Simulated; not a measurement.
# BBrF radical: single points with varied inputs

How do the results and run time of BBrF radical respond when the settings are drawn wide?

Method: the settings change from run to run; program: unnamed code, Gaussian basis.

### Step 1. The geometry

The geometry comes from an earlier relaxation with PBE0-D4 in a triple-zeta def2 set; it is a stationary point.

SMILES `F[B]Br`, 3 atoms, charge 0, spin multiplicity 2.

Atoms are counted from 1 here; the program's logs count them from 0.

Bond lengths: F1–B2 1.297 Å, B2–Br3 1.906 Å. Angles: F1–B2–Br3 122.9°.

### Step 2. PBE0-DH/aug-pcseg-2

Options: atoms shaken by 0.08 Å, finite nuclei.

in.yaml

```yaml
crystal:
  periodic: [false, false, false]
  atoms:
    - {symbol: F, position_ang: [-0.268785, 1.255130, -0.140678]}
    - {symbol: B, position_ang: [0.500154, 0.153810, 0.294804]}
    - {symbol: Br, position_ang: [-0.014249, -1.586337, -0.221177]}
basis:
  gaussian: {orbitals: aug-pcseg-2, nuclear_model: gaussian}
magnetization: {spin_polarized: true, initial_magnetization: 1}
hamiltonian: {xc: {name: PBE0-DH}}
```

Launch:

```bash
$ dft run in.yaml --threads 4 --pin off --events-out ev --progress --plain --max-ram 10444MiB
```

What it wrote:

```text
Functional definition: PBE0-DH
  name "PBE0-DH"
  cite "Brémond & Adamo, J. Chem. Phys. 135, 024106 (2011) doi:10.1063/1.3604569"
  cite "Perdew, Burke & Ernzerhof, Phys. Rev. Lett. 77, 3865 (1996) doi:10.1103/PhysRevLett.77.3865"
  parameter a = 1/2
  parameter c = 1/8
  exchange = (1 - a)*pbe_x + a*exact_x
  correlation = (1 - c)*pbe_c + c*(mp2_os + mp2_ss)
996 factors; integrals over basis functions are off by at most 6.3e-4 eV
mean field evaluation 1: about -73423.4922 eV, gradient 1.9e1 eV
mean field evaluation 2: about -73423.5395 eV, gradient 2.0e1 eV
mean field evaluation 4: about -73425.0153 eV, gradient 1.5e0 eV
mean field evaluation 8: about -73425.0582 eV, gradient 2.8e-1 eV
mean field evaluation 16: about -73425.0596 eV, gradient 3.3e-4 eV
mean field -73425.05957308 eV, -2698.3211700177 hartree, gradient 3.5e-6 eV, S^2 0.753646; 0 other end points of the search recorded, 0 dependent functions left out
11 core orbitals not correlated: weight in the atoms' cores, before any rotation towards them, 1.000 or more for the frozen orbitals, at most 0.000 for the correlated occupied ones
reference -73425.05959989 eV, -2698.3211710030 hartree; 14, 13 occupied and 126, 127 virtual orbitals, 996 factors
second order -17.94407999 eV of doubles, -0.00000000 eV of singles
Total energy: -73427.30260989 eV, -2698.4036001001 hartree
```

Wall time 3.1 s (4 threads of Arm Neoverse V1, shared host); peak memory 0.41 GiB.

⟨S²⟩ 0.754.

### Step 3. rPW86-PBE/pcseg-2

Options: high accuracy, the search for lower states set to full.

in.yaml

```yaml
crystal:
  periodic: [false, false, false]
  atoms:
    - {symbol: F, position_ang: [-0.342218, 1.254976, -0.058976]}
    - {symbol: B, position_ang: [0.399592, 0.236125, 0.246840]}
    - {symbol: Br, position_ang: [-0.068374, -1.555902, -0.201064]}
basis:
  gaussian: {orbitals: pcseg-2}
magnetization: {spin_polarized: true, initial_magnetization: 1}
hamiltonian: {xc: {name: rPW86-PBE}}
accuracy: high
scf: {lower_state_search: full}
output: {forces: true}
```

Same command.

What it wrote (excerpt; [...] marks lines left out):

```text
Functional definition: rPW86-PBE
  name "rPW86-PBE"
  cite "Murray, Lee & Langreth, J. Chem. Theory Comput. 5, 2754 (2009) doi:10.1021/ct900365q"
  cite "Perdew, Burke & Ernzerhof, Phys. Rev. Lett. 77, 3865 (1996) doi:10.1103/PhysRevLett.77.3865"
  parent pbe
[...]
1555 factors; integrals over basis functions are off by at most 4.8e-9 eV
[...]
mean field -73471.22275902 eV, -2700.0176358104 hartree, gradient 8.8e-8 eV, S^2 0.752444; 2 other end points of the search recorded, 0 dependent functions left out
[...]
reference -73471.22276899 eV, -2700.0176361768 hartree; 25, 24 occupied and 78, 79 virtual orbitals, 1555 factors
Total energy: -73471.22276899 eV, -2700.0176361768 hartree
Atom 0 at    -0.342218     1.254976    -0.058976 Å, force    -0.360387     0.591460    -0.138468 eV/Å
Atom 1 at     0.399592     0.236125     0.246840 Å, force     0.432394    -0.162776     0.223405 eV/Å
Atom 2 at    -0.068374    -1.555902    -0.201064 Å, force    -0.072007    -0.428685    -0.084937 eV/Å
Dipole moment:    -0.017375    -0.033954    -0.013218 e Å
```

It took 13 s on 4 threads of Arm Neoverse V1, shared host; peak memory 0.41 GiB.

Largest force 0.706 eV/Å, dipole 0.19 D, ⟨S²⟩ 0.752.

### Step 4. CCSDT/6-31G

Options: high accuracy.

in.yaml: that of step 3 with these lines changed.

```diff
@@ -7,7 +7,6 @@
 basis:
-  gaussian: {orbitals: pcseg-2}
+  gaussian: {orbitals: 6-31G}
 magnetization: {spin_polarized: true, initial_magnetization: 1}
-hamiltonian: {xc: {name: rPW86-PBE}}
+hamiltonian: {xc: {name: HF}}
+correlation: {method: ccsdt}
 accuracy: high
-scf: {lower_state_search: full}
-output: {forces: true}
```

Same command.

What it wrote (excerpt; [...] marks lines left out):

```text
Functional definition: HF
  name "HF"
  cite "Fock, Z. Phys. 61, 126 (1930) doi:10.1007/BF01340294"
  parent pbe
[...]
811 factors; integrals over basis functions are off by at most 4.6e-9 eV
[...]
mean field -73366.02620514 eV, -2696.1517337603 hartree, gradient 3.0e-8 eV, S^2 0.754050; 1 other end points of the search recorded, 0 dependent functions left out
determinant -73366.02620514 eV, -2696.1517337603 hartree, with singles and doubles -73375.15840944 eV, -2696.4873360781 hartree
determinant -73362.92744763 eV, -2696.0378565220 hartree, with singles and doubles -73372.17566347 eV, -2696.3777221856 hartree
11 core orbitals not correlated: weight in the atoms' cores, before any rotation towards them, 1.000 or more for the frozen orbitals, at most 0.000 for the correlated occupied ones
reference -73366.02620514 eV, -2696.1517337603 hartree; 14, 13 occupied and 22, 23 virtual orbitals, 811 factors
second order -9.12329284 eV of doubles, -0.00000000 eV of singles
cycle   1  -8.83078605 eV  change    2.9e-1 eV  update   9.3e-2
[...]
cycle  26  -9.30860824 eV  change  -1.2e-10 eV  update   3.0e-9
Total energy: -73375.33481338 eV, -2696.4938188036 hartree
```

Run time: 23 s. Hardware: 4 threads of Arm Neoverse V1, shared host; peak memory 0.87 GiB.

⟨S²⟩ 0.754, T1 0.013.

### Step 5. revPBE0/aug-pcseg-2

Options: charge -1, multiplicity 1, coordinates scaled by 1.12, D3(BJ) dispersion.

in.yaml

```yaml
crystal:
  periodic: [false, false, false]
  atoms:
    - {symbol: F, position_ang: [-0.383284, 1.405573, -0.066053]}
    - {symbol: B, position_ang: [0.447543, 0.264460, 0.276461]}
    - {symbol: Br, position_ang: [-0.076579, -1.742610, -0.225192]}
basis:
  gaussian: {orbitals: aug-pcseg-2}
total_charge: -1
hamiltonian: {xc: {name: revPBE0}, dispersion: d3bj}
output: {forces: true}
```

The command is unchanged.

What it wrote (excerpt; [...] marks lines left out):

```text
Functional definition: revPBE0
  name "revPBE0"
  cite "Zhang & Yang, Phys. Rev. Lett. 80, 890 (1998) doi:10.1103/PhysRevLett.80.890"
  cite "Adamo & Barone, J. Chem. Phys. 110, 6158 (1999) doi:10.1063/1.478522"
  cite "Perdew, Burke & Ernzerhof, Phys. Rev. Lett. 77, 3865 (1996) doi:10.1103/PhysRevLett.77.3865"
[...]
859 factors; their error is unknown
[...]
mean field -73436.79623314 eV, -2698.7524843195 hartree, gradient 1.2e-5 eV, S^2 0.000000; 0 other end points of the search recorded, 0 dependent functions left out
[...]
reference -73436.79626897 eV, -2698.7524856364 hartree; 25, 25 occupied and 126, 126 virtual orbitals, 859 factors
Total energy: -73436.88793256 eV, -2698.7558542113 hartree
Atom 0 at    -0.383284     1.405573    -0.066053 Å, force     0.672597    -2.751297     0.085896 eV/Å
Atom 1 at     0.447543     0.264460     0.276461 Å, force     0.141185     2.970666     0.389618 eV/Å
Atom 2 at    -0.076579    -1.742610    -0.225192 Å, force    -0.813783    -0.219369    -0.475513 eV/Å
Dipole moment:    -0.443821    -0.608179    -0.310498 e Å
```

Run time: 1.4 s. Hardware: 4 threads of Arm Neoverse V1, shared host; peak memory 0.29 GiB.

Largest force 2.999 eV/Å.

### Step 6. PBE-QIDH/STO-3G

This run has multiplicity 4, finite nuclei.

in.yaml

```yaml
crystal:
  periodic: [false, false, false]
  atoms:
    - {symbol: F, position_ang: [-0.342218, 1.254976, -0.058976]}
    - {symbol: B, position_ang: [0.399592, 0.236125, 0.246840]}
    - {symbol: Br, position_ang: [-0.068374, -1.555902, -0.201064]}
basis:
  gaussian: {orbitals: STO-3G, nuclear_model: gaussian}
magnetization: {spin_polarized: true, initial_magnetization: 3}
hamiltonian: {xc: {name: PBE-QIDH}}
output: {forces: true}
```

Launched as before.

What it wrote (excerpt; [...] marks lines left out):

```text
Functional definition: PBE-QIDH
  name "PBE-QIDH"
  cite "Brémond, Sancho-García, Pérez-Jiménez & Adamo, J. Chem. Phys. 141, 031101 (2014) doi:10.1063/1.4890314"
  cite "Perdew, Burke & Ernzerhof, Phys. Rev. Lett. 77, 3865 (1996) doi:10.1103/PhysRevLett.77.3865"
[...]
314 factors; integrals over basis functions are off by at most 3.0e-5 eV
[...]
mean field -72600.96500436 eV, -2668.0362532087 hartree, gradient 3.8e-6 eV, S^2 3.750556; 4 other end points of the search recorded, 0 dependent functions left out
11 core orbitals not correlated: weight in the atoms' cores, before any rotation towards them, 1.000 or more for the frozen orbitals, at most 0.000 for the correlated occupied ones
reference -72600.96500821 eV, -2668.0362533501 hartree; 15, 12 occupied and 2, 5 virtual orbitals, 314 factors
second order -1.34494901 eV of doubles, -0.00000000 eV of singles
[...]
Total energy: -72601.41332454 eV, -2668.0527286716 hartree
Atom 0 at    -0.342218     1.254976    -0.058976 Å, force    -3.031825     2.423595    -1.432166 eV/Å
Atom 1 at     0.399592     0.236125     0.246840 Å, force     4.717235     1.271464     2.756379 eV/Å
Atom 2 at    -0.068374    -1.555902    -0.201064 Å, force    -1.685410    -3.695059    -1.324213 eV/Å
Dipole moment:    -0.165259    -0.621171    -0.156952 e Å
```

Wall time 1.1 s (4 threads of Arm Neoverse V1, shared host).

Largest force 5.610 eV/Å, dipole 3.18 D, ⟨S²⟩ 3.751.

### Step 7. wPBEh/aug-cc-pVDZ

This run has atoms shaken by 0.15 Å.

in.yaml

```yaml
crystal:
  periodic: [false, false, false]
  atoms:
    - {symbol: F, position_ang: [-0.239020, 1.284279, -0.318683]}
    - {symbol: B, position_ang: [0.511241, 0.173838, 0.412895]}
    - {symbol: Br, position_ang: [0.097442, -1.512388, -0.000997]}
basis:
  gaussian: {orbitals: aug-cc-pVDZ}
magnetization: {spin_polarized: true, initial_magnetization: 1}
hamiltonian: {xc: {name: wPBEh}}
output: {forces: true}
```

The command is unchanged.

What it wrote (excerpt; [...] marks lines left out):

```text
Functional definition: wPBEh
  name "wPBEh"
  cite "Heyd, Scuseria & Ernzerhof, J. Chem. Phys. 118, 8207 (2003) doi:10.1063/1.1564060"
  cite "Krukau, Vydrov, Izmaylov & Scuseria, J. Chem. Phys. 125, 224106 (2006) doi:10.1063/1.2404663"
  cite "Heyd & Scuseria, J. Chem. Phys. 120, 7274 (2004) doi:10.1063/1.1668634"
  cite "Ernzerhof & Perdew, J. Chem. Phys. 109, 3313 (1998) doi:10.1063/1.476928"
  cite "Perdew, Burke & Ernzerhof, Phys. Rev. Lett. 77, 3865 (1996) doi:10.1103/PhysRevLett.77.3865"
  parent pbe
[...]
832 factors; integrals over basis functions are off by at most 5.0e-4 eV
84 factors; integrals over basis functions are off by at most 3.1e-6 eV
[...]
mean field -73426.88295919 eV, -2698.3881782213 hartree, gradient 3.5e-5 eV, S^2 0.753238; 0 other end points of the search recorded, 0 dependent functions left out
[...]
reference -73426.88301681 eV, -2698.3881803389 hartree; 25, 24 occupied and 57, 58 virtual orbitals, 832 factors
Total energy: -73426.88301681 eV, -2698.3881803389 hartree
Atom 0 at    -0.239020     1.284279    -0.318683 Å, force     2.206894    -2.974484     2.153258 eV/Å
Atom 1 at     0.511241     0.173838     0.412895 Å, force    -1.765864     5.300874    -1.709736 eV/Å
Atom 2 at     0.097442    -1.512388    -0.000997 Å, force    -0.441029    -2.326391    -0.443522 eV/Å
Dipole moment:     0.083546    -0.365405     0.080372 e Å
```

It took 1.6 s on 4 threads of Arm Neoverse V1, shared host.

Largest force 5.843 eV/Å, dipole 1.84 D, ⟨S²⟩ 0.753.

### Step 8. B97M-V/def2-mTZVPP

Options: multiplicity 4, atoms shaken by 0.08 Å, a point charge of 2.00 e beside it.

in.yaml

```yaml
crystal:
  periodic: [false, false, false]
  atoms:
    - {symbol: F, position_ang: [-0.373779, 1.315633, -0.061079]}
    - {symbol: B, position_ang: [0.366334, 0.283541, 0.243410]}
    - {symbol: Br, position_ang: [-0.124183, -1.610124, -0.173472]}
basis:
  gaussian: {orbitals: def2-mTZVPP, point_charges: [{charge: 2.00, position_ang: [3.406, -0.281, -0.465]}]}
magnetization: {spin_polarized: true, initial_magnetization: 3}
hamiltonian: {xc: {name: B97M-V}}
output: {forces: true}
```

Launched as before.

What it wrote (excerpt; [...] marks lines left out):

```text
Functional definition: B97M-V
  name "B97M-V"
  cite "Mardirossian & Head-Gordon, J. Chem. Phys. 142, 074111 (2015) doi:10.1063/1.4907719"
  cite "Becke, J. Chem. Phys. 107, 8554 (1997) doi:10.1063/1.475007"
  cite "Vydrov & Van Voorhis, J. Chem. Phys. 133, 244103 (2010) doi:10.1063/1.3521275"
  # Of w^i u^j: cxij and so on, Table III.
[...]
  gx(w, u) = cx00 + cx01*u + cx02*u^2 + (cx10 + cx11*u)*w
  gss(w, u) = css00 + css02*u^2 + css10*w + (css32*w^3 + css42*w^4)*u^2
  gos(w, u) = cos00 + cos01*u + cos03*u^3 + cos10*w + cos32*w^3*u^2
[...]
      + integral(e_c_pw_mod_opposite_spin*gos(b97_w_opposite, b97_u_opposite)) + vv10(b, c)
692 factors; their error is unknown
[...]
mean field -73424.56940909 eV, -2698.3031568235 hartree, gradient 2.6e-6 eV, S^2 3.756076; 3 other end points of the search recorded, 0 dependent functions left out
[...]
reference -73424.56945864 eV, -2698.3031586444 hartree; 26, 23 occupied and 53, 56 virtual orbitals, 692 factors
Total energy: -73424.56945864 eV, -2698.3031586444 hartree
Atom 0 at    -0.373779     1.315633    -0.061079 Å, force     0.982240    -1.547374    -0.234049 eV/Å
Atom 1 at     0.366334     0.283541     0.243410 Å, force     3.203671     2.134769     0.151226 eV/Å
Atom 2 at    -0.124183    -1.610124    -0.173472 Å, force    -1.043746    -1.530912    -0.548698 eV/Å
Dipole moment:    -1.553726    -0.936687     0.083172 e Å
```

Wall time 4.7 s (4 threads of Arm Neoverse V1, shared host).

Largest force 3.853 eV/Å, dipole 8.72 D, ⟨S²⟩ 3.756.

### Step 9. PBEsol/def2-SVPD

in.yaml

```yaml
crystal:
  periodic: [false, false, false]
  atoms:
    - {symbol: F, position_ang: [-0.342218, 1.254976, -0.058976]}
    - {symbol: B, position_ang: [0.399592, 0.236125, 0.246840]}
    - {symbol: Br, position_ang: [-0.068374, -1.555902, -0.201064]}
basis:
  gaussian: {orbitals: def2-SVPD}
magnetization: {spin_polarized: true, initial_magnetization: 1}
hamiltonian: {xc: {name: PBEsol}}
```

Same command.

What it wrote:

```text
Functional definition: PBEsol
  name "PBEsol"
  cite "Perdew et al., Phys. Rev. Lett. 100, 136406 (2008) doi:10.1103/PhysRevLett.100.136406"
  cite "Perdew, Burke & Ernzerhof, Phys. Rev. Lett. 77, 3865 (1996) doi:10.1103/PhysRevLett.77.3865"
  parent pbesol
  exchange = pbesol_x
  correlation = pbesol_c
783 factors; their error is unknown
mean field evaluation 1: about -73356.9730 eV, gradient 1.9e1 eV
mean field evaluation 2: about -73352.8579 eV, gradient 4.0e1 eV
mean field evaluation 4: about -73358.1363 eV, gradient 1.8e0 eV
mean field evaluation 8: about -73358.1267 eV, gradient 3.2e-2 eV
mean field evaluation 16: about -73358.1267 eV, gradient 4.5e-5 eV
mean field -73358.12669403 eV, -2695.8614320815 hartree, gradient 4.5e-5 eV, S^2 0.752839; 0 other end points of the search recorded, 0 dependent functions left out
reference -73358.12673880 eV, -2695.8614337267 hartree; 25, 24 occupied and 59, 60 virtual orbitals, 783 factors
Total energy: -73358.12673880 eV, -2695.8614337267 hartree
```

It took 0.7 s on 4 threads of Arm Neoverse V1, shared host.

⟨S²⟩ 0.753.

### Step 10. revPBE/cc-pVTZ

in.yaml: that of step 9 with these lines changed.

```diff
@@ -7,4 +7,5 @@
 basis:
-  gaussian: {orbitals: def2-SVPD}
+  gaussian: {orbitals: cc-pVTZ}
 magnetization: {spin_polarized: true, initial_magnetization: 1}
-hamiltonian: {xc: {name: PBEsol}}
+hamiltonian: {xc: {name: revPBE}}
+output: {forces: true}
```

The command is unchanged.

What it wrote (excerpt; [...] marks lines left out):

```text
Functional definition: revPBE
  name "revPBE"
  cite "Zhang & Yang, Phys. Rev. Lett. 80, 890 (1998) doi:10.1103/PhysRevLett.80.890"
  cite "Perdew, Burke & Ernzerhof, Phys. Rev. Lett. 77, 3865 (1996) doi:10.1103/PhysRevLett.77.3865"
[...]
732 factors; their error is unknown
[...]
mean field -73435.17502982 eV, -2698.6929061965 hartree, gradient 2.3e-5 eV, S^2 0.753108; 0 other end points of the search recorded, 0 dependent functions left out
[...]
reference -73435.17506562 eV, -2698.6929075121 hartree; 25, 24 occupied and 78, 79 virtual orbitals, 732 factors
Total energy: -73435.17506562 eV, -2698.6929075121 hartree
Atom 0 at    -0.342218     1.254976    -0.058976 Å, force    -0.452443     0.705769    -0.177688 eV/Å
Atom 1 at     0.399592     0.236125     0.246840 Å, force     0.535968    -0.252201     0.271636 eV/Å
Atom 2 at    -0.068374    -1.555902    -0.201064 Å, force    -0.083525    -0.453568    -0.093948 eV/Å
Dipole moment:    -0.022120    -0.003040    -0.012619 e Å
```

Run time: 0.85 s. Hardware: 4 threads of Arm Neoverse V1, shared host.

Largest force 0.857 eV/Å, dipole 0.12 D, ⟨S²⟩ 0.753.

### Step 11. All runs side by side

```
              level  charge  multiplicity              geometry  functions  energy (eV)    time
PBE0-DH/aug-pcseg-2       0             2                shaken        151   -73427.303   3.1 s
  rPW86-PBE/pcseg-2       0             2               relaxed        103   -73471.223    13 s
        CCSDT/6-31G       0             2               relaxed         47   -73375.335    23 s
revPBE0/aug-pcseg-2      -1             1                scaled        151   -73436.888   1.4 s
    PBE-QIDH/STO-3G       0             4               relaxed         28   -72601.413   1.1 s
  wPBEh/aug-cc-pVDZ       0             2                shaken         82   -73426.883   1.6 s
 B97M-V/def2-mTZVPP       0             4  shaken, point charge         79   -73424.569   4.7 s
   PBEsol/def2-SVPD       0             2               relaxed         84   -73358.127   0.7 s
     revPBE/cc-pVTZ       0             2               relaxed        103   -73435.175  0.85 s
```

### Step 12. Outcome

```
                                         quantity                    value
                                             runs                        9
                                         quickest  PBEsol/def2-SVPD, 0.7 s
                                          slowest        CCSDT/6-31G, 23 s
spread of total energies, same state and geometry                 113.1 eV
                  dipole, same state and geometry           0.12 to 0.19 D
```

In words: Run time spans a factor of 33, from PBEsol/def2-SVPD to CCSDT/6-31G. The jobs differ in tasks and options as well as level. Total energies at one charge and spin differ by 113 eV between levels, so only differences within one level mean anything. At the PBE0-D4/def2-TZVP geometry and in the same state, runs without warnings or point charges leave forces up to 0.86 eV/Å (revPBE/cc-pVTZ), against 5.8 eV/Å where the atoms were moved.
